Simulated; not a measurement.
**Al3GaN4: rattled cells**

Aim: for Al3GaN4, compute energies and forces of randomly disturbed cells.

Program: an electronic-structure code. Level of theory: DFT r2SCAN, scalar-relativistic, plane waves, PAW. These are calculated values, not measurements.

1 further run of the same task is left out (set aside as unsound or not needed). Runs told in other sessions of the task aren't counted.

### Step 1. The starting structure

It takes space group Pm (No. 6, monoclinic). The conventional cell has a = 5.038 Å, b = 3.125 Å, c = 5.410 Å, α = 90.00°, β = 90.03°, γ = 90.00°. Al (site symmetry m) has 4 N at 1.88 to 1.90 Å in its first shell of neighbours. Al (site symmetry m) is surrounded by 4 N at 1.89 to 1.90 Å. Around Ga (site symmetry m) lie 4 N at 1.93 to 1.96 Å. N (site symmetry m) is surrounded by 3 Al at 1.89 Å and 1 Ga at 1.96 Å. N (site symmetry m) is surrounded by 4 Al at 1.90 Å. N (site symmetry m) has 2 Al at 1.88 to 1.89 Å and 2 Ga at 1.93 Å in its first shell of neighbours. N (site symmetry m) has 3 Al at 1.89 to 1.90 Å and 1 Ga at 1.94 Å in its first shell of neighbours.

As a file:

```cif
data_structure
_symmetry_space_group_name_H-M 'P 1'
_symmetry_Int_Tables_number 1
_cell_length_a 5.0381
_cell_length_b 3.1249
_cell_length_c 5.4104
_cell_angle_alpha 90.000
_cell_angle_beta 90.034
_cell_angle_gamma 90.000
_cell_volume 85.18
loop_
_atom_site_label
_atom_site_type_symbol
_atom_site_fract_x
_atom_site_fract_y
_atom_site_fract_z
_atom_site_occupancy
Al1 Al 0.50022 0.50000 0.16726 1
Al2 Al 0.00067 0.50000 0.83490 1
Al3 Al 0.00100 0.00000 0.33164 1
Ga1 Ga 0.49949 0.00000 0.66620 1
N1 N 0.11071 0.00000 0.66632 1
N2 N 0.12268 0.50000 0.16713 1
N3 N 0.62541 0.50000 0.84068 1
N4 N 0.62341 0.00000 0.32586 1
```

It goes back to an entry of the Materials Project, which need not be the stable form.

This cell was relaxed beforehand with the same method: volume 10.65 Å³/atom, gap on the mesh 4.15 eV.

### Step 2. The reference cell

Reference values: F = -6961.8103 eV; pressure 0.01 GPa; largest force 0.004 eV/Å; gap on the mesh 4.15 eV. It was computed beforehand with the settings of the runs below.

### Step 3. Next: rattled cells

All atoms are moved at random with no net shift, in some cells together with a random strain.

### Step 4. Point rms move = 0.038 Å

input.yaml reads:

```yaml
crystal:
  lattice:
    - [5.1199648815, -0.0296241454, 0.0157768443]
    - [-0.0183751385, 3.0760346824, 0.0249275632]
    - [0.0135321261, 0.043177789, 5.486594488]
  atoms:
    - { symbol: Al, position: [0.4966512099, 0.5034283356, 0.174004238] }
    - { symbol: Al, position: [0.0022163326, 0.5055376294, 0.8372522506] }
    - { symbol: Al, position: [0.0034178392, 0.0102920037, 0.3334729593] }
    - { symbol: Ga, position: [0.5037550541, 0.0038892591, 0.6673176529] }
    - { symbol: "N", position: [0.1055878593, 0.0079700831, 0.6606985856] }
    - { symbol: "N", position: [0.1190332589, 0.4945276969, 0.1667245259] }
    - { symbol: "N", position: [0.6246820514, 0.4837421158, 0.839322747] }
    - { symbol: "N", position: [0.6282553946, -0.0093871235, 0.3212080409] }
basis:
  ecutwfc: 500
kpoints:
  mp_grid: { grid: [6, 8, 4] }
hamiltonian:
  xc: r2scan
scf:
  occupations: { method: gaussian, width: 0.05 }
output:
  forces: true
  stress: true
  eigenvalues: true
```

The run is started by

```
dft run input.yaml --threads 2 --pin off --max-ram 5120MiB --backend cpu --events-out ev --progress --plain --runs-dir out
```

The log of the run:

```text
Warning: RAYON_NUM_THREADS=2 ignored (pool sized by the plan → 2); use --threads N
Engine: dft, aarch64-unknown-linux-gnu
Pseudopotentials: kind: paw
Pseudopotential: Al, paw, valence charge 3, recommended cutoff 500 eV (meta_gga), Al.paw
Pseudopotential: Ga, paw, valence charge 13, recommended cutoff 500 eV (meta_gga), Ga.paw
Pseudopotential: N, paw, valence charge 5, recommended cutoff 500 eV (meta_gga), N.paw
Functional definition: r2SCAN
  parameter k0 = 0.174
  parameter k1 = 0.065
  parameter a1 = 4.9479
  exchange = r2scan_x(k0 = k0, k1 = k1, a1 = a1)
  correlation = r2scan_c
Crystal: 8 atoms, lattice volume = 86.400 Å³
Basis set: ecut = 500 eV, 2199 PW (Γ), exchange–correlation on 160×96×180 points (64 copies of the dense FFT grid, shifted against one another)
Bands: 29, of which v1, the nominal top of the filled ones, is band 21 counted from 1 (20 counted from 0)
Symmetry: 1 space group operations
Space group: P1 (ITA 1), of the structure as read, at distance tolerance 4.4e-5 Å
k-points: 100 of 192 (time reversal used)
Non-local potential: Al, projectors of the file, l = 0: 2, l = 1: 2, l = 2: 1
Non-local potential: Ga, projectors of the file, l = 0: 2, l = 1: 2, l = 2: 3, l = 3: 1
Non-local potential: N, projectors of the file, l = 0: 2, l = 1: 2, l = 2: 1
PAW form: soft (Blöchl's): semilocal exchange-correlation on the pseudo side does not see the compensation charge
PAW frozen core: Al, regenerated for the run's functional (the file was generated under x = pbe(κ = 0.804, μ = 0.2195149727645171), c = pbe(β = 0.06672455060314922))
PAW frozen core: Ga, regenerated for the run's functional (the file was generated under x = pbe(κ = 0.804, μ = 0.2195149727645171), c = pbe(β = 0.06672455060314922))
PAW frozen core: N, regenerated for the run's functional (the file was generated under x = pbe(κ = 0.804, μ = 0.2195149727645171), c = pbe(β = 0.06672455060314922))
PAW one-centre angular grid: Al, 302 points (default); XC on 160 Gauss nodes
PAW one-centre angular grid: Ga, 590 points (default); XC on 160 Gauss nodes
PAW one-centre angular grid: N, 302 points (default); XC on 160 Gauss nodes
Initial density: superposition of atomic densities (neutral atoms: chi_scale 0, normalization atom), corrected by the library's trained network
Initial wavefunctions: pseudopotential atomic-orbital guess
Functional: x = r2scan, c = r2scan; τ floored in thin density (d = 2e-4 eV/Å³)
SCF iter   1: F=—  HF=-6961.342071 eV  |F-HF|=—  |Δ(HF+E_count)|=         —  Δρ=8.34e-3  dr2=4.41e-2  dr2_τ=5.45e-1  ethr=1.77e-3  ⟨swp⟩=6.6  Hψ=15048  notcnv=0  defer=30
preconditioner: auto → Resta (q_TF=auto, 2.419 Å⁻¹)  ε∞=3.7  [insulator: Δε(μ)=3.748 eV  Ē_g=15.706 eV  σ=0.050 eV  W_gap=1.00  n_scr=20 (ndim 8)  ℏωp=25.9 eV  f_vac=0.000  D(μ)=0.00/eV (n_scr^D=0)  ε∞_Penn≈3.7]
SCF iter   2: F=—  HF=-6961.579650 eV  |F-HF|=—  |Δ(HF+E_count)|=   2.38e-1  Δρ=5.12e-3  dr2=1.80e-2  dr2_τ=3.48e-4  ethr=1.05e-4  ⟨swp⟩=2.3  Hψ=6345  notcnv=0  defer=300
SCF iter   3: F=—  HF=-6961.577305 eV  |F-HF|=—  |Δ(HF+E_count)|=   2.35e-3  Δρ=2.55e-3  dr2=2.78e-3  dr2_τ=2.88e-4  ethr=4.29e-5  ⟨swp⟩=2.0  Hψ=4796  notcnv=0  defer=200
automatic band count: iteration 3 solves 28 bands in place of 29: the levels show a gap, and the empty bands left out lie too high to hold charge; the band table lists the bands solved (type scf.n_extra_bands for more)
SCF iter   4: F=—  HF=-6961.576579 eV  |F-HF|=—  |Δ(HF+E_count)|=   7.25e-4  Δρ=3.44e-4  dr2=8.39e-5  dr2_τ=3.72e-5  ethr=6.61e-6  ⟨swp⟩=2.6  Hψ=4874  notcnv=0  defer=200
SCF iter   5: F=—  HF=-6961.576592 eV  |F-HF|=—  |Δ(HF+E_count)|=   1.27e-5  Δρ=1.33e-4  dr2=1.24e-5  dr2_τ=1.15e-6  ethr=2.00e-7  ⟨swp⟩=3.0  Hψ=4798  notcnv=0  defer=200
SCF iter   6: F=—  HF=-6961.576595 eV  |F-HF|=—  |Δ(HF+E_count)|=   3.37e-6  Δρ=6.29e-5  dr2=3.52e-6  dr2_τ=6.32e-7  ethr=2.96e-8  ⟨swp⟩=2.0  Hψ=4653  notcnv=0  defer=200
SCF iter   7: F=—  HF=-6961.576595 eV  |F-HF|=—  |Δ(HF+E_count)|=   7.00e-7  Δρ=1.19e-5  dr2=1.04e-7  dr2_τ=8.65e-9  ethr=8.38e-9  ⟨swp⟩=2.0  Hψ=4016  notcnv=0  defer=200
SCF iter   8: F=-6961.576595 eV  HF=-6961.576595 eV  |F-HF|=1.90e-9  |Δ(HF+E_count)|=   2.80e-8  Δρ=3.71e-6  dr2=1.09e-8  dr2_τ=1.21e-9  ethr=2.38e-10  ⟨swp⟩=9.0  Hψ=11449  notcnv=0
SCF 1 converged in 8 iterations: F = -6961.576595 eV  dr2 = 1.09e-8
SCF converged after 8 iterations
Free energy (F): -6961.576595 eV
Harris-Foulkes:  -6961.576595 eV  (|F-HF|=1.90e-9)
Internal energy: -6961.576595 eV  (E = F + TS)
E sigma→0 (E₀):  -6961.576595 eV
Fermi energy:    9.459854 eV
--- Per-component energies (eV) ---
  E_band       = 0.566609
  E_kinetic    = 726.819775
  E_local      = -3181.359123  (includes V_loc(G=0)·N_el)
  E_nonlocal   = 639.008439
  E_hartree    = 1406.051244
  E_xc         = -417.718860
  E_vxc        = -500.309849  (∫ρ·V_xc dr)
  E_paw        = -3944.494276  (= ΣΔE_a)
  E_vpaw       = -522.723093  (= ΣTr[D̂ρ^β])
  E_aug_tail   = 0.000029  (compensation charges beyond the density's cutoff)
  E_vtau       = 27.029687  (kinetic-family band-sum trace: ∫τ·v_τ [+ j·A + Jᵃ·Aᵃ] dr)
  E_ewald      = -2188.932171
  E_core_change = -0.951652  (= ΣΔE_core)
  E_smearing   = -0.000000  (= −TS)
  E_closure    = -0.000000  (closes the sum)
  Σ components = -6961.576595   (vs F -6961.576595, Δ=0.00e0)
--- Forces (eV/Å), atoms counted from 1 ---
  atom   1  Al     0.11961218    -0.65241863    -1.03312692
  atom   2  Al    -0.39511523    -0.25142864    -0.19947479
  atom   3  Al    -0.58592230    -0.97713290    -0.00487446
  atom   4  Ga    -0.45071231    -0.78377193    -0.51901755
  atom   5  N      0.72645594     0.03099507     0.46571380
  atom   6  N      0.67835324     1.01686544    -0.30094088
  atom   7  N      0.16028011     1.01364542     0.77678976
  atom   8  N     -0.25347646     0.60323530     0.81491479
  max |Σ_I F_I| component: 5.25e-4 eV/Å
--- Stress (GPa, compression-positive) ---
       -7.452584       3.136763       0.318411
        3.136784       6.287569      -1.383006
        0.318456      -1.383036      -4.858247
  P = ⅓ Tr σ = -2.0078 GPa (-20.078 kbar)
--- Band table (eV; the first three rows and the last of 100) ---
  k-point 0: bands = ["-8.6709", "-7.3479", "-7.1678", "-6.4757", "-5.8946", "-5.7865", "-5.7029", "-5.2806", "-4.9257", "1.0857", "1.6605", "2.8871", "3.7755", "5.4062", "5.5781", "6.3899", "6.6042", "6.7055", "7.2078", "7.4149", "7.5694", "11.3503", "13.6854", "14.1090", "14.2412", "15.7996", "17.9592", "18.3570"]
  k-point 1: bands = ["-8.4964", "-7.5282", "-7.1296", "-6.5910", "-5.8956", "-5.7885", "-5.7031", "-5.3339", "-4.9258", "1.3428", "2.1866", "3.0254", "3.4977", "5.4839", "5.5633", "6.1432", "6.3322", "6.5040", "6.7704", "7.2702", "7.4551", "12.2227", "14.1014", "14.3781", "14.8684", "15.8276", "17.4607", "17.8925"]
  k-point 2: bands = ["-8.1108", "-7.9445", "-7.0854", "-6.6801", "-5.8963", "-5.7918", "-5.7032", "-5.3542", "-4.9620", "1.9433", "2.1091", "3.5999", "3.8119", "4.5950", "5.0576", "5.8353", "6.0694", "6.7376", "6.8668", "7.0555", "7.3577", "13.3963", "13.7938", "15.3526", "15.7449", "15.8454", "16.3606", "17.1563"]
  k-point 99: bands = ["-7.4682", "-6.8516", "-6.6180", "-6.3930", "-5.8296", "-5.7444", "-5.4257", "-5.2880", "-4.5357", "1.0546", "1.7118", "1.7396", "1.9526", "5.5700", "5.6779", "5.7076", "5.7540", "5.7559", "5.9650", "6.0155", "6.3204", "12.5914", "13.0128", "13.1676", "13.2305", "15.5807", "16.9867", "17.1681"]
```

Run time: 28 s. Hardware: 2 threads of Arm Neoverse V2, shared host; peak memory 0.61 GiB.

### Step 5. rms move = 0.404 Å

input.yaml reads:

```yaml
crystal:
  lattice:
    - [5.0152857353, 0.004450493, -0.0012839064]
    - [0.0027607017, 3.1530255154, -0.0177009927]
    - [-0.0047210932, -0.0306495935, 5.4919411362]
  atoms:
    - { symbol: Al, position: [0.4313323246, 0.4358760899, 0.1739073738] }
    - { symbol: Al, position: [0.0195601936, 0.4457759715, 0.9291850683] }
    - { symbol: Al, position: [0.07629911, -0.0826260248, 0.3110005123] }
    - { symbol: Ga, position: [0.5077983542, -0.0176040015, 0.6667150235] }
    - { symbol: "N", position: [0.1479000571, 0.0939623693, 0.6557908472] }
    - { symbol: "N", position: [0.0570085755, 0.6343565233, 0.0972566497] }
    - { symbol: "N", position: [0.589444151, 0.5131860754, 0.8389945753] }
    - { symbol: "N", position: [0.6542562338, -0.0229270032, 0.32715095] }
basis:
  ecutwfc: 500
kpoints:
  mp_grid: { grid: [6, 8, 4] }
hamiltonian:
  xc: r2scan
scf:
  occupations: { method: gaussian, width: 0.05 }
output:
  forces: true
  stress: true
  eigenvalues: true
```

The run is started by

```
dft run input.yaml --threads 2 --pin off --max-ram 5120MiB --backend cpu --events-out ev --progress --plain --runs-dir out
```

The log of the run:

```text
[... 42 lines left out ...]
SCF 1 converged in 9 iterations: F = -6932.108817 eV  dr2 = 7.60e-8
SCF converged after 9 iterations
Free energy (F): -6932.108817 eV
Harris-Foulkes:  -6932.108817 eV  (|F-HF|=2.15e-8)
Internal energy: -6932.108680 eV  (E = F + TS)
E sigma→0 (E₀):  -6932.108749 eV
Entropy (-TS):   -0.000138 eV (-0.017 meV/atom)
Fermi energy:    8.766347 eV
--- Per-component energies (eV) ---
  E_band       = 5.118817
  E_kinetic    = 742.558176
  E_local      = -3299.706184  (includes V_loc(G=0)·N_el)
  E_nonlocal   = 660.130572
  E_hartree    = 1451.996394
  E_xc         = -418.301708
  E_vxc        = -501.517709  (∫ρ·V_xc dr)
  E_paw        = -3950.792821  (= ΣΔE_a)
  E_vpaw       = -528.025040  (= ΣTr[D̂ρ^β])
  E_aug_tail   = 0.000029  (compensation charges beyond the density's cutoff)
  E_vtau       = 27.693277  (kinetic-family band-sum trace: ∫τ·v_τ [+ j·A + Jᵃ·Aᵃ] dr)
  E_ewald      = -2117.041485
  E_core_change = -0.951652  (= ΣΔE_core)
  E_smearing   = -0.000138  (= −TS)
  E_closure    = -0.000000  (closes the sum)
  Σ components = -6932.108817   (vs F -6932.108817, Δ=0.00e0)
--- Forces (eV/Å), atoms counted from 1 ---
  atom   1  Al     7.48322184     1.53927671    -1.14769832
  atom   2  Al   -21.13843831   -51.22380862   -87.81269797
  atom   3  Al    -4.47985269    10.47415633    17.96774615
  atom   4  Ga     1.85449537     1.42845194    -0.59364702
  atom   5  N     -2.52039024    -0.21947807    -1.75349898
  atom   6  N     20.70683431    40.36963506    70.72676521
  atom   7  N      1.61816995    -2.37423579     2.90317262
  atom   8  N     -3.52402752     0.00607875    -0.29014924
  max |Σ_I F_I| component: 7.63e-5 eV/Å
--- Stress (GPa, compression-positive) ---
        2.667507      19.751452      32.681976
       19.751651      79.430259     108.833204
       32.682265     108.833113     156.712163
  P = ⅓ Tr σ = 79.6033 GPa (796.033 kbar)
--- Band table (eV; the first three rows and the last of 100) ---
  k-point 0: bands = ["-10.1339", "-7.2383", "-6.6173", "-6.3592", "-5.1122", "-5.0091", "-4.8582", "-4.3909", "-3.7994", "-0.1511", "1.3569", "2.7637", "3.1295", "3.9242", "4.6059", "5.7679", "6.6536", "7.6140", "7.9016", "8.1804", "8.3460", "8.8154", "11.8705", "13.0687", "14.0523", "14.9611", "15.8872", "16.3171"]
  k-point 1: bands = ["-10.0862", "-7.2964", "-6.6849", "-6.3282", "-5.1128", "-5.0079", "-4.8588", "-4.4935", "-3.7563", "-0.0886", "1.6171", "2.8696", "3.2707", "3.7060", "4.9295", "5.3914", "6.7314", "6.9494", "7.7598", "7.9617", "8.7060", "9.0367", "11.6129", "13.6083", "14.3906", "15.2074", "15.8714", "16.3793"]
  k-point 2: bands = ["-10.0351", "-7.3773", "-6.7108", "-6.3158", "-5.1132", "-5.0063", "-4.8597", "-4.5738", "-3.7405", "-0.0138", "1.8941", "2.8857", "3.3091", "3.9435", "5.0732", "5.1471", "6.0332", "6.9680", "7.5413", "7.8584", "8.6658", "9.7001", "11.1782", "14.1777", "14.8939", "15.3943", "15.6928", "16.3751"]
  k-point 99: bands = ["-9.2142", "-6.7150", "-6.4553", "-6.0479", "-4.9907", "-4.9578", "-4.5430", "-4.2397", "-3.6953", "-1.0203", "1.1071", "1.6892", "1.9347", "4.0670", "4.7449", "5.1666", "6.1170", "6.6311", "6.8555", "7.0588", "7.4028", "9.5782", "10.6486", "13.1494", "14.2049", "15.0088", "15.7041", "16.0751"]
```

Wall time 36 s (2 threads of Arm Neoverse V2, shared host); peak memory 0.61 GiB.

### Step 6. At rms move = 0.230 Å

input.yaml reads:

```yaml
crystal:
  lattice:
    - [5.0810662652, 0.1508009381, -0.2919917829]
    - [0.0935351647, 3.0879254704, 0.1208277336]
    - [-0.3169528424, 0.209097095, 5.3098136746]
  atoms:
    - { symbol: Al, position: [0.5218591044, 0.5739319546, 0.1509289167] }
    - { symbol: Al, position: [0.0181122325, 0.5775587729, 0.8372374695] }
    - { symbol: Al, position: [0.0125849689, -0.0362187493, 0.341170441] }
    - { symbol: Ga, position: [0.4870784614, -0.0469839115, 0.6308558803] }
    - { symbol: "N", position: [0.0951295563, -0.0492391914, 0.6845608234] }
    - { symbol: "N", position: [0.1486330045, 0.5245845962, 0.1335392507] }
    - { symbol: "N", position: [0.5835091343, 0.4635855388, 0.8753033541] }
    - { symbol: "N", position: [0.6166925376, -0.0072190103, 0.3464048644] }
basis:
  ecutwfc: 500
kpoints:
  mp_grid: { grid: [6, 8, 4] }
hamiltonian:
  xc: r2scan
scf:
  occupations: { method: gaussian, width: 0.05 }
output:
  forces: true
  stress: true
  eigenvalues: true
```

The run is started by

```
dft run input.yaml --threads 2 --pin off --max-ram 5120MiB --backend cpu --events-out ev --progress --plain --runs-dir out
```

The log of the run:

```text
Warning: RAYON_NUM_THREADS=2 ignored (pool sized by the plan → 2); use --threads N
[... 11 set-up lines as earlier in the session ...]
Crystal: 8 atoms, lattice volume = 82.810 Å³
Basis set: ecut = 500 eV, 2115 PW (Γ), exchange–correlation on 160×96×160 points (64 copies of the dense FFT grid, shifted against one another)
Bands: 29, of which v1, the nominal top of the filled ones, is band 21 counted from 1 (20 counted from 0)
[... 2 set-up lines as earlier in the session ...]
k-points: 100 of 192 (time reversal used)
[... 13 set-up lines as earlier in the session ...]
SCF iter   1: F=—  HF=-6954.276882 eV  |F-HF|=—  |Δ(HF+E_count)|=         —  Δρ=9.49e-3  dr2=7.56e-2  dr2_τ=7.81e-1  ethr=1.77e-3  ⟨swp⟩=6.7  Hψ=15430  notcnv=0  defer=34
preconditioner: auto → none  [insulator: Δε(μ)=2.994 eV  Ē_g=15.527 eV  σ=0.050 eV  W_gap=1.00  n_scr=16 (ndim 8)  ℏωp=26.4 eV  f_vac=0.000  D(μ)=0.00/eV (n_scr^D=0)  ε∞_Penn≈3.9]
SCF iter   2: F=—  HF=-6954.506962 eV  |F-HF|=—  |Δ(HF+E_count)|=   2.30e-1  Δρ=5.41e-3  dr2=1.39e-2  dr2_τ=1.70e-3  ethr=1.80e-4  ⟨swp⟩=3.0  Hψ=6694  notcnv=0  defer=295
SCF iter   3: F=—  HF=-6954.506400 eV  |F-HF|=—  |Δ(HF+E_count)|=   5.62e-4  Δρ=2.88e-3  dr2=4.49e-3  dr2_τ=4.90e-4  ethr=3.32e-5  ⟨swp⟩=2.5  Hψ=4997  notcnv=0  defer=195
automatic band count: iteration 3 solves 28 bands in place of 29: the levels show a gap, and the empty bands left out lie too high to hold charge; the band table lists the bands solved (type scf.n_extra_bands for more)
SCF iter   4: F=—  HF=-6954.506258 eV  |F-HF|=—  |Δ(HF+E_count)|=   1.42e-4  Δρ=1.39e-3  dr2=1.49e-3  dr2_τ=2.31e-4  ethr=1.07e-5  ⟨swp⟩=2.1  Hψ=3909  notcnv=0  defer=195
SCF iter   5: F=—  HF=-6954.505924 eV  |F-HF|=—  |Δ(HF+E_count)|=   3.34e-4  Δρ=1.47e-4  dr2=1.79e-5  dr2_τ=1.73e-6  ethr=3.55e-6  ⟨swp⟩=3.0  Hψ=4727  notcnv=0  defer=195
SCF iter   6: F=—  HF=-6954.505920 eV  |F-HF|=—  |Δ(HF+E_count)|=   3.96e-6  Δρ=6.02e-5  dr2=1.78e-6  dr2_τ=1.78e-7  ethr=4.26e-8  ⟨swp⟩=2.0  Hψ=3933  notcnv=0  defer=195
SCF iter   7: F=—  HF=-6954.505921 eV  |F-HF|=—  |Δ(HF+E_count)|=   7.93e-7  Δρ=2.68e-5  dr2=2.43e-7  dr2_τ=3.12e-8  ethr=4.23e-9  ⟨swp⟩=2.0  Hψ=3876  notcnv=0  defer=195
SCF iter   8: F=-6954.505921 eV  HF=-6954.505921 eV  |F-HF|=3.50e-8  |Δ(HF+E_count)|=   2.41e-7  Δρ=8.46e-6  dr2=5.34e-8  dr2_τ=7.81e-9  ethr=2.38e-10  ⟨swp⟩=9.2  Hψ=12449  notcnv=0
SCF 1 converged in 8 iterations: F = -6954.505921 eV  dr2 = 5.34e-8
SCF converged after 8 iterations
Free energy (F): -6954.505921 eV
Harris-Foulkes:  -6954.505921 eV  (|F-HF|=3.50e-8)
Internal energy: -6954.505921 eV  (E = F + TS)
E sigma→0 (E₀):  -6954.505921 eV
Fermi energy:    10.165634 eV
--- Per-component energies (eV) ---
  E_band       = 15.516348
  E_kinetic    = 742.498707
  E_local      = -3181.128999  (includes V_loc(G=0)·N_el)
  E_nonlocal   = 645.955890
  E_hartree    = 1405.091033
  E_xc         = -421.306294
  E_vxc        = -505.187230  (∫ρ·V_xc dr)
  E_paw        = -3946.729082  (= ΣΔE_a)
  E_vpaw       = -524.123905  (= ΣTr[D̂ρ^β])
  E_aug_tail   = 0.000030  (compensation charges beyond the density's cutoff)
  E_vtau       = 27.316901  (kinetic-family band-sum trace: ∫τ·v_τ [+ j·A + Jᵃ·Aᵃ] dr)
  E_ewald      = -2197.935553
  E_core_change = -0.951652  (= ΣΔE_core)
  E_smearing   = -0.000000  (= −TS)
  E_closure    = 0.000000  (closes the sum)
  Σ components = -6954.505921   (vs F -6954.505921, Δ=0.00e0)
--- Forces (eV/Å), atoms counted from 1 ---
  atom   1  Al    -3.10819682    -1.16938339     5.52624383
  atom   2  Al    -7.76419803   -14.27660100     4.45318023
  atom   3  Al    -0.64308409     0.93340664    -1.99103356
  atom   4  Ga    -1.03961857     0.77924052     6.02997321
  atom   5  N      5.83656030    14.15890786   -10.44418533
  atom   6  N     -0.56018007    -0.46001267     8.57231259
  atom   7  N      4.21622455    -1.54105349    -8.96435141
  atom   8  N      3.06253994     1.57553328    -3.18221552
  max |Σ_I F_I| component: 7.60e-5 eV/Å
--- Stress (GPa, compression-positive) ---
        7.996579       5.166906       3.683068
        5.167085      24.254834     -21.629267
        3.682875     -21.629345      60.770674
  P = ⅓ Tr σ = 31.0074 GPa (310.074 kbar)
--- Band table (eV; the first three rows and the last of 100) ---
  k-point 0: bands = ["-8.7372", "-7.4119", "-6.6986", "-5.9927", "-5.6874", "-5.5795", "-5.4991", "-5.0062", "-4.5741", "1.1950", "2.1078", "2.6664", "4.7814", "5.5544", "5.7219", "6.6205", "6.7400", "7.4231", "7.7921", "8.2221", "8.6685", "11.6628", "13.9586", "14.5535", "14.9958", "15.6998", "17.1227", "17.9683"]
  k-point 1: bands = ["-8.5580", "-7.5211", "-6.7310", "-6.1549", "-5.6887", "-5.6049", "-5.5100", "-4.9945", "-4.5972", "1.5514", "2.4047", "3.2956", "3.8349", "5.6414", "6.0027", "6.2256", "6.6260", "7.0787", "7.6238", "8.1710", "8.4866", "12.3576", "14.2596", "14.5418", "15.5886", "15.7091", "17.2432", "18.1549"]
  k-point 2: bands = ["-8.2452", "-7.7968", "-6.7567", "-6.2879", "-5.6909", "-5.6204", "-5.5140", "-4.9151", "-4.7030", "2.1607", "2.4980", "3.5875", "4.4926", "4.6951", "5.1215", "6.1060", "6.5482", "7.3304", "7.5460", "8.1453", "8.2869", "13.3421", "13.8614", "14.8064", "15.9657", "16.2753", "16.9211", "18.3603"]
  k-point 99: bands = ["-7.5721", "-6.8892", "-6.6585", "-5.8125", "-5.6346", "-5.5835", "-5.3874", "-4.7139", "-4.3118", "1.5501", "1.9118", "2.2070", "2.6184", "5.3814", "5.5599", "5.9257", "6.1536", "6.3228", "6.6374", "7.0181", "7.4564", "12.7123", "12.9541", "13.9346", "14.3235", "16.1775", "16.9358", "17.1046"]
```

Run time: 26 s. Hardware: 2 threads of Arm Neoverse V2, shared host; peak memory 0.59 GiB.

(Part 1 of 2 ends here.)
